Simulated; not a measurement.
# Al: optical response

The task, for Al: compute the optical spectrum, estimate band transport and read the electric field gradients at the nuclei.

Computed with an electronic-structure code (DFT PBEsol, scalar-relativistic, plane waves, PAW, unless a step's input says otherwise).

1 further run of the same task is left out (set aside as unsound or not needed).

**1. The structure to begin with**

Symmetry: P6_3/mmc, No. 194, hexagonal system. Conventional cell: a = 2.837 Å, b = 2.837 Å, c = 9.326 Å, α = 90.00°, β = 90.00°, γ = 120.00°. Around Al (site symmetry -3m) lie 12 Al at 2.84 to 2.85 Å. Al (site symmetry -6m2) has 12 Al at 2.84 to 2.85 Å as nearest neighbours.

Structure file:

```cif
data_structure
_symmetry_space_group_name_H-M 'P 1'
_symmetry_Int_Tables_number 1
_cell_length_a 2.8374
_cell_length_b 2.8374
_cell_length_c 9.3265
_cell_angle_alpha 90.000
_cell_angle_beta 90.000
_cell_angle_gamma 120.000
_cell_volume 65.03
loop_
_atom_site_label
_atom_site_type_symbol
_atom_site_fract_x
_atom_site_fract_y
_atom_site_fract_z
_atom_site_occupancy
Al1 Al 0.00000 0.00000 0.00000 1
Al2 Al 0.33333 0.66667 0.25000 1
Al3 Al 0.00000 0.00000 0.50000 1
Al4 Al 0.66667 0.33333 0.75000 1
```

It goes back to an entry of the Materials Project, which need not be the stable form.

This cell was relaxed beforehand with the same method: volume 16.26 Å³/atom, gap on the mesh none (metal).

**2. Optical spectrum**

The input, input.yaml:

```yaml
crystal:
  lattice:
    - [2.8374285168, 0.0, 0.0]
    - [-1.4187142584, 2.457285177, 0.0]
    - [0.0, 0.0, 9.3264625762]
  atoms:
    - { symbol: Al, position: [0.0, 0.0, 0.0] }
    - { symbol: Al, position: [0.3333333333, 0.6666666667, 0.25] }
    - { symbol: Al, position: [0.0, 0.0, 0.5] }
    - { symbol: Al, position: [0.6666666667, 0.3333333333, 0.75] }
basis:
  ecutwfc: 420
kpoints:
  mp_grid: { grid: [18, 18, 6] }
hamiltonian:
  xc: pbesol
scf:
  occupations: { method: fermi_dirac, width: 0.15 }
  n_extra_bands: 16
output:
  eigenvalues: true
  optics: { e_range: [0, 14], sigma: 0.1, nscf_kmesh: { grid: [30, 30, 8] } }
checkpoint:
  read: start.run
  write: ck
  compress: false
  write_wavefunctions: false
  write_every: 100000
```

On the command line:

```console
$ dft run input.yaml --threads 1 --pin off --max-ram 3072MiB --backend cpu --events-out ev --progress --plain --runs-dir out
```

Standard output:

```text
Warning: checkpoint.read: basis.xc_grid differs: saved 2, current 1 (points along each axis for each point of the dense box; where the key is left out runs that use forces, runs that use the stress, dielectric runs by a finite field, finite-displacement phonons, runs of phonons.displacement_patterns under a GGA or a meta-GGA, phonons by method: dfpt, dielectric runs by the response, runs on support functions, runs on PAW files under a meta-GGA or a hybrid on one, runs at kind: all_electron or under a hybrid on a GGA, runs under a text's formulas of a gradient, and runs on PAW files that evaluate rPW86 or Becke's exchange or LYP's correlation can take a finer level, which can go by the root key accuracy; a number is taken as typed: the saved number, typed, holds this deck to the state's level, where the deck is accepted there); the SCF iterates at this deck's level from the saved density; a trajectory continued from that state goes on on another energy surface; basis.xc_grid: 2, typed and accepted, keeps it on the saved one
Warning: RAYON_NUM_THREADS=1 ignored (pool sized by the plan → 1); use --threads N
scf.n_extra_bands = 16 over 6 filled bands (N_el = 12.0): the run solves 22 bands
Engine: dft, x86_64-unknown-linux-gnu
Pseudopotentials: kind: paw
Pseudopotential: Al, paw, valence charge 3, recommended cutoff 420 eV (normal), Al.paw
Functional definition: PBEsol
  exchange = pbesol_x
  correlation = pbesol_c
Crystal: 4 atoms, lattice volume = 65.028 Å³
Basis set: ecut = 420 eV, 1279 PW (Γ)
Bands: 22, of which v1, the nominal top of the filled ones, is band 6 counted from 1 (5 counted from 0)
Symmetry: 24 space group operations
Space group: P63/mmc (ITA 194), of the structure as read, at distance tolerance 4.0e-5 Å
k-points: 148 of 1944
Non-local potential: Al, projectors of the file, l = 0: 2, l = 1: 2, l = 2: 1
PAW form: soft (Blöchl's): semilocal exchange-correlation on the pseudo side does not see the compensation charge
PAW frozen core: Al, regenerated for the run's functional, and the local potential with it (the file was generated under x = pbe(κ = 0.804, μ = 0.2195149727645171), c = pbe(β = 0.06672455060314922))
PAW one-centre angular grid: Al, 110 points (default); XC on 64 Gauss nodes
Initial density: read from a saved state, or passed on in memory by an earlier SCF of this step, an earlier step, the calling program or the single point that the run made first
Initial wavefunctions: pseudopotential atomic-orbital guess
Functional: x = pbesol(κ = 0.804, μ = 0.12345679012345678), c = pbesol(β = 0.046)
iter 1 solved again at ethr=1.64e-8 eV; its pass at ethr=3.10e-3 eV (dr2=1.96e-6 eV) is discarded
SCF iter   1: F=—  HF=-2098.200249 eV  |F-HF|=—  |Δ(HF+E_count)|=         —  Δρ=1.70e-6  dr2=2.15e-9  ethr=1.64e-8  ⟨swp⟩=3.0  Hψ=27451  notcnv=0
preconditioner: auto → none  [metal: Δε(μ)=0.058 eV  Ē_g=12.448 eV  σ=0.150 eV  W_gap=0.10  n_scr=6 (ndim 8)  ℏωp=16.0 eV  f_vac=0.000  D(μ)=1.57/eV (n_scr^D=6)]
SCF iter   2: F=—  HF=-2098.200249 eV  |F-HF|=—  |Δ(HF+E_count)|=   3.27e-8  Δρ=7.36e-7  dr2=2.20e-10  ethr=1.80e-11  ⟨swp⟩=1.9  Hψ=3655  notcnv=0
SCF iter   3: F=—  HF=-2098.200249 eV  |F-HF|=—  |Δ(HF+E_count)|=  3.27e-11  Δρ=1.77e-7  dr2=1.13e-11  ethr=1.83e-12  ⟨swp⟩=1.0  Hψ=3248  notcnv=0
iter 4 did not close the SCF: its close was put off for the readings that it lacked (scf_convergence_deferred on its scf_iter line)
SCF iter   4: F=-2098.200249 eV  HF=-2098.200249 eV  |F-HF|=4.55e-13  |Δ(HF+E_count)|=  4.55e-12  Δρ=3.10e-8  dr2=2.20e-13  ethr=1.00e-12  ⟨swp⟩=1.0  Hψ=3262  notcnv=0
iter 5 did not close the SCF: its close was put off for the readings that it lacked (scf_convergence_deferred on its scf_iter line)
SCF iter   5: F=-2098.200249 eV  HF=-2098.200249 eV  |F-HF|=0.00e0  |Δ(HF+E_count)|=  9.09e-13  Δρ=6.68e-10  dr2=4.05e-16  ethr=1.00e-12  ⟨swp⟩=1.0  Hψ=3259  notcnv=0
iter 6 did not close the SCF: its close was put off for the readings that it lacked (scf_convergence_deferred on its scf_iter line)
SCF iter   6: F=-2098.200249 eV  HF=-2098.200249 eV  |F-HF|=4.55e-13  |Δ(HF+E_count)|=  9.09e-13  Δρ=1.45e-10  dr2=1.12e-17  ethr=1.00e-12  ⟨swp⟩=1.0  Hψ=3249  notcnv=0
iter 7 did not close the SCF: its close was put off for the readings that it lacked (scf_convergence_deferred on its scf_iter line)
SCF iter   7: F=-2098.200249 eV  HF=-2098.200249 eV  |F-HF|=0.00e0  |Δ(HF+E_count)|=  9.09e-13  Δρ=1.66e-11  dr2=1.06e-19  ethr=1.00e-12  ⟨swp⟩=1.0  Hψ=3247  notcnv=0
SCF iter   8: F=-2098.200249 eV  HF=-2098.200249 eV  |F-HF|=0.00e0  |Δ(HF+E_count)|=  4.55e-13  Δρ=1.54e-12  dr2=3.79e-21  ethr=1.00e-12  ⟨swp⟩=1.7  Hψ=8619  notcnv=0
SCF 1 converged in 8 iterations: F = -2098.200249 eV  dr2 = 3.79e-21
NSCF: frozen V_eff on 455 k-points
Optics k sum: 0 of 455 k-points
[...]
SCF converged after 8 iterations
Free energy (F): -2098.200249 eV
Harris-Foulkes:  -2098.200249 eV  (|F-HF|=0.00e0)
Internal energy: -2098.083186 eV  (E = F + TS)
E sigma→0 (E₀):  -2098.141718 eV
Entropy (-TS):   -0.117064 eV (-29.266 meV/atom)
Fermi energy:    8.028786 eV
--- Per-component energies (eV) ---
  E_band       = 43.032930
  E_kinetic    = 92.195150
  E_local      = 39.956433  (includes V_loc(G=0)·N_el)
  E_nonlocal   = 41.682532
  E_hartree    = 0.409175
  E_xc         = -157.976736
  E_vxc        = -117.089667  (∫ρ·V_xc dr)
  E_paw        = -1818.914828  (= ΣΔE_a)
  E_vpaw       = -14.529858  (= ΣTr[D̂ρ^β])
  E_aug_tail   = -0.000010  (compensation charges beyond the density's cutoff)
  E_ewald      = -295.511459
  E_core_change = 0.076556  (= ΣΔE_core)
  E_smearing   = -0.117064  (= −TS)
  E_closure    = 0.000000  (closes the sum)
  Σ components = -2098.200249   (vs F -2098.200249, Δ=0.00e0)
--- Band table (eV; the first three rows and the last of 148) ---
  k-point 0: bands = ["-3.1871", "-1.4982", "-1.4958", "3.3591", "3.5626", "11.3734", "11.3841", "18.8742", "18.8742", "19.0283", "19.0283", "19.9605", "19.9605", "20.1233", "20.1233", "20.2624", "20.5702", "20.5702", "20.8670", "20.8670", "22.2040", "22.5875"]
  k-point 1: bands = ["-3.1399", "-2.0112", "-0.8916", "2.4139", "4.5906", "9.8744", "12.9467", "18.9109", "18.9109", "19.0665", "19.0665", "19.4136", "19.7582", "19.7582", "19.9345", "19.9345", "20.8417", "20.8417", "21.1194", "21.1194", "22.4171", "22.6129"]
  k-point 2: bands = ["-2.9983", "-2.4334", "-0.1964", "1.4585", "5.7942", "8.4395", "14.5685", "17.8799", "19.0204", "19.0204", "19.1780", "19.1780", "19.4646", "19.4646", "19.6370", "19.6370", "21.3318", "21.3318", "21.5763", "21.5763", "22.5831", "22.6788"]
  k-point 147: bands = ["5.0081", "5.0081", "5.1263", "5.1263", "5.1905", "5.1905", "7.8516", "7.8516", "8.5041", "8.5041", "9.1563", "9.1563", "14.1581", "14.1581", "14.8839", "14.8839", "15.6336", "15.6336", "23.6230", "23.6230", "23.9658", "23.9658"]
```

It took 4 min on 1 thread of Intel Xeon 6975P-C (Granite Rapids), shared host; peak memory 1.6 GiB.

The spectrum is a sum over interband transitions of independent particles, without local fields or excitons. The Drude term is undamped. The solved bands cover transitions up to 10.2 eV in what follows. From optics.tsv, light polarised along x:

| E (eV) | ε₁ | ε₂ |
| --- | --- | --- |
| 0.6 | -262.67 | 206.96 |
| 1.2 | -135.49 | 63.99 |
| 1.8 | -69.92 | 17.09 |
| 2.4 | -39.27 | 7.33 |
| 3.0 | -25.15 | 3.72 |
| 3.6 | -17.29 | 2.19 |
| 4.2 | -12.52 | 1.35 |
| 4.8 | -9.36 | 0.85 |
| 5.4 | -7.16 | 0.59 |
| 6.0 | -5.61 | 0.45 |
| 6.6 | -4.47 | 0.34 |
| 7.2 | -3.61 | 0.27 |
| 7.8 | -2.94 | 0.21 |
| 8.4 | -2.39 | 0.15 |
| 9.0 | -1.95 | 0.12 |
| 9.6 | -1.60 | 0.10 |
| 10.2 | -1.30 | 0.08 |

**3. Band transport**

Edit input.yaml of step 2 so:

```diff
@@ -18,6 +18,5 @@
   occupations: { method: fermi_dirac, width: 0.15 }
-  n_extra_bands: 16
 output:
   eigenvalues: true
-  optics: { e_range: [0, 14], sigma: 0.1, nscf_kmesh: { grid: [30, 30, 8] } }
+  states_by_energy: {}
 checkpoint:
```

On the command line:

```console
$ dft run input.yaml --threads 1 --pin off --max-ram 3072MiB --backend cpu --events-out ev --progress --plain --runs-dir out
```

Standard output:

```text
Warning: checkpoint.read: basis.xc_grid differs: saved 2, current 1 (points along each axis for each point of the dense box; where the key is left out runs that use forces, runs that use the stress, dielectric runs by a finite field, finite-displacement phonons, runs of phonons.displacement_patterns under a GGA or a meta-GGA, phonons by method: dfpt, dielectric runs by the response, runs on support functions, runs on PAW files under a meta-GGA or a hybrid on one, runs at kind: all_electron or under a hybrid on a GGA, runs under a text's formulas of a gradient, and runs on PAW files that evaluate rPW86 or Becke's exchange or LYP's correlation can take a finer level, which can go by the root key accuracy; a number is taken as typed: the saved number, typed, holds this deck to the state's level, where the deck is accepted there); the SCF iterates at this deck's level from the saved density; a trajectory continued from that state goes on on another energy surface; basis.xc_grid: 2, typed and accepted, keeps it on the saved one
Warning: RAYON_NUM_THREADS=1 ignored (pool sized by the plan → 1); use --threads N
Engine: dft, x86_64-unknown-linux-gnu
Pseudopotentials: kind: paw
Pseudopotential: Al, paw, valence charge 3, recommended cutoff 420 eV (normal), Al.paw
Functional definition: PBEsol
  exchange = pbesol_x
  correlation = pbesol_c
Crystal: 4 atoms, lattice volume = 65.028 Å³
Basis set: ecut = 420 eV, 1279 PW (Γ)
Bands: 10, of which v1, the nominal top of the filled ones, is band 6 counted from 1 (5 counted from 0)
Symmetry: 24 space group operations
Space group: P63/mmc (ITA 194), of the structure as read, at distance tolerance 4.0e-5 Å
k-points: 148 of 1944
Non-local potential: Al, projectors of the file, l = 0: 2, l = 1: 2, l = 2: 1
PAW form: soft (Blöchl's): semilocal exchange-correlation on the pseudo side does not see the compensation charge
PAW frozen core: Al, regenerated for the run's functional, and the local potential with it (the file was generated under x = pbe(κ = 0.804, μ = 0.2195149727645171), c = pbe(β = 0.06672455060314922))
PAW one-centre angular grid: Al, 110 points (default); XC on 64 Gauss nodes
Initial density: read from a saved state, or passed on in memory by an earlier SCF of this step, an earlier step, the calling program or the single point that the run made first
Initial wavefunctions: pseudopotential atomic-orbital guess
Functional: x = pbesol(κ = 0.804, μ = 0.12345679012345678), c = pbesol(β = 0.046)
iter 1 solved again at ethr=6.90e-9 eV; its pass at ethr=3.10e-3 eV (dr2=8.28e-7 eV) is discarded
SCF iter   1: F=—  HF=-2098.200249 eV  |F-HF|=—  |Δ(HF+E_count)|=         —  Δρ=1.70e-6  dr2=2.16e-9  ethr=6.90e-9  ⟨swp⟩=3.0  Hψ=32718  notcnv=0
automatic band count: the SCF goes on with 14 bands, as 10 were too few: the levels above may hold too much charge
preconditioner: auto → none  [metal: Δε(μ)=0.058 eV  Ē_g=8.989 eV  σ=0.150 eV  W_gap=0.10  n_scr=6 (ndim 8)  ℏωp=16.0 eV  f_vac=0.000  D(μ)=1.57/eV (n_scr^D=6)]
iter 2 did not close the SCF: its close was put off for the readings that it lacked (scf_convergence_deferred on its scf_iter line)
SCF iter   2: F=-2098.200249 eV  HF=-2098.200249 eV  |F-HF|=2.00e-11  |Δ(HF+E_count)|=  2.14e-11  Δρ=7.35e-7  dr2=2.25e-10  ethr=1.80e-11  ⟨swp⟩=2.1  Hψ=2751  notcnv=0
iter 3 did not close the SCF: its close was put off for the readings that it lacked (scf_convergence_deferred on its scf_iter line)
SCF iter   3: F=-2098.200249 eV  HF=-2098.200249 eV  |F-HF|=9.09e-13  |Δ(HF+E_count)|=  3.05e-11  Δρ=2.27e-7  dr2=2.24e-11  ethr=1.87e-12  ⟨swp⟩=1.2  Hψ=2212  notcnv=0
iter 4 did not close the SCF: its close was put off for the readings that it lacked (scf_convergence_deferred on its scf_iter line)
SCF iter   4: F=-2098.200249 eV  HF=-2098.200249 eV  |F-HF|=4.55e-13  |Δ(HF+E_count)|=  6.37e-12  Δρ=3.88e-8  dr2=3.47e-13  ethr=1.00e-12  ⟨swp⟩=1.0  Hψ=2073  notcnv=0
iter 5 did not close the SCF: its close was put off for the readings that it lacked (scf_convergence_deferred on its scf_iter line)
SCF iter   5: F=-2098.200249 eV  HF=-2098.200249 eV  |F-HF|=4.55e-13  |Δ(HF+E_count)|=    0.00e0  Δρ=7.26e-10  dr2=4.18e-16  ethr=1.00e-12  ⟨swp⟩=1.0  Hψ=2073  notcnv=0
SCF iter   6: F=-2098.200249 eV  HF=-2098.200249 eV  |F-HF|=0.00e0  |Δ(HF+E_count)|=  9.09e-13  Δρ=3.16e-10  dr2=1.77e-16  ethr=1.00e-12  ⟨swp⟩=1.3  Hψ=5237  notcnv=0
SCF 1 converged in 6 iterations: F = -2098.200249 eV  dr2 = 1.77e-16
NSCF: frozen V_eff on 8 k-points
SCF converged after 6 iterations
Free energy (F): -2098.200249 eV
Harris-Foulkes:  -2098.200249 eV  (|F-HF|=0.00e0)
Internal energy: -2098.083186 eV  (E = F + TS)
E sigma→0 (E₀):  -2098.141718 eV
Entropy (-TS):   -0.117064 eV (-29.266 meV/atom)
Fermi energy:    8.028786 eV
--- Per-component energies (eV) ---
  E_band       = 43.032930
  E_kinetic    = 92.195150
  E_local      = 39.956433  (includes V_loc(G=0)·N_el)
  E_nonlocal   = 41.682532
  E_hartree    = 0.409175
  E_xc         = -157.976736
  E_vxc        = -117.089667  (∫ρ·V_xc dr)
  E_paw        = -1818.914828  (= ΣΔE_a)
  E_vpaw       = -14.529858  (= ΣTr[D̂ρ^β])
  E_aug_tail   = -0.000010  (compensation charges beyond the density's cutoff)
  E_ewald      = -295.511459
  E_core_change = 0.076556  (= ΣΔE_core)
  E_smearing   = -0.117064  (= −TS)
  E_closure    = 0.000000  (closes the sum)
  Σ components = -2098.200249   (vs F -2098.200249, Δ=0.00e0)
--- Band table (eV; the first three rows and the last of 148) ---
  k-point 0: bands = ["-3.1871", "-1.4982", "-1.4958", "3.3591", "3.5626", "11.3734", "11.3841", "18.8742", "18.8742", "19.0283", "19.0283", "19.9605", "19.9605", "20.1233"]
  k-point 1: bands = ["-3.1399", "-2.0112", "-0.8916", "2.4139", "4.5906", "9.8744", "12.9467", "18.9109", "18.9109", "19.0665", "19.0665", "19.4136", "19.7582", "19.7582"]
  k-point 2: bands = ["-2.9983", "-2.4334", "-0.1964", "1.4585", "5.7942", "8.4395", "14.5685", "17.8799", "19.0204", "19.0204", "19.1780", "19.1780", "19.4646", "19.4646"]
  k-point 147: bands = ["5.0081", "5.0081", "5.1263", "5.1263", "5.1905", "5.1905", "7.8516", "7.8516", "8.5041", "8.5041", "9.1563", "9.1563", "14.1581", "14.1581"]
```

Wall time 7.5 min (1 thread of Intel Xeon 6975P-C (Granite Rapids), shared host); peak memory 0.78 GiB.

From states_by_energy.tsv, Boltzmann transport with a constant relaxation time and rigid bands; the chemical potential follows from the electron count.

| T (K) | S xx, yy, zz (μV/K) | σ/τ xx, yy, zz (10²⁰/(Ω·m·s)) | plasma energy (eV) |
| --- | --- | --- | --- |
| 300 | -1.1, -1.1, -1.6 | 25.0, 25.0, 28.5 | 11.05, 11.05, 11.81 |
| 600 | -2.4, -2.4, -3.1 | 25.0, 25.0, 28.6 | 11.07, 11.07, 11.82 |
| 900 | -3.7, -3.7, -4.4 | 25.1, 25.1, 28.6 | 11.09, 11.09, 11.84 |

(Continued in part 2 of 2.)
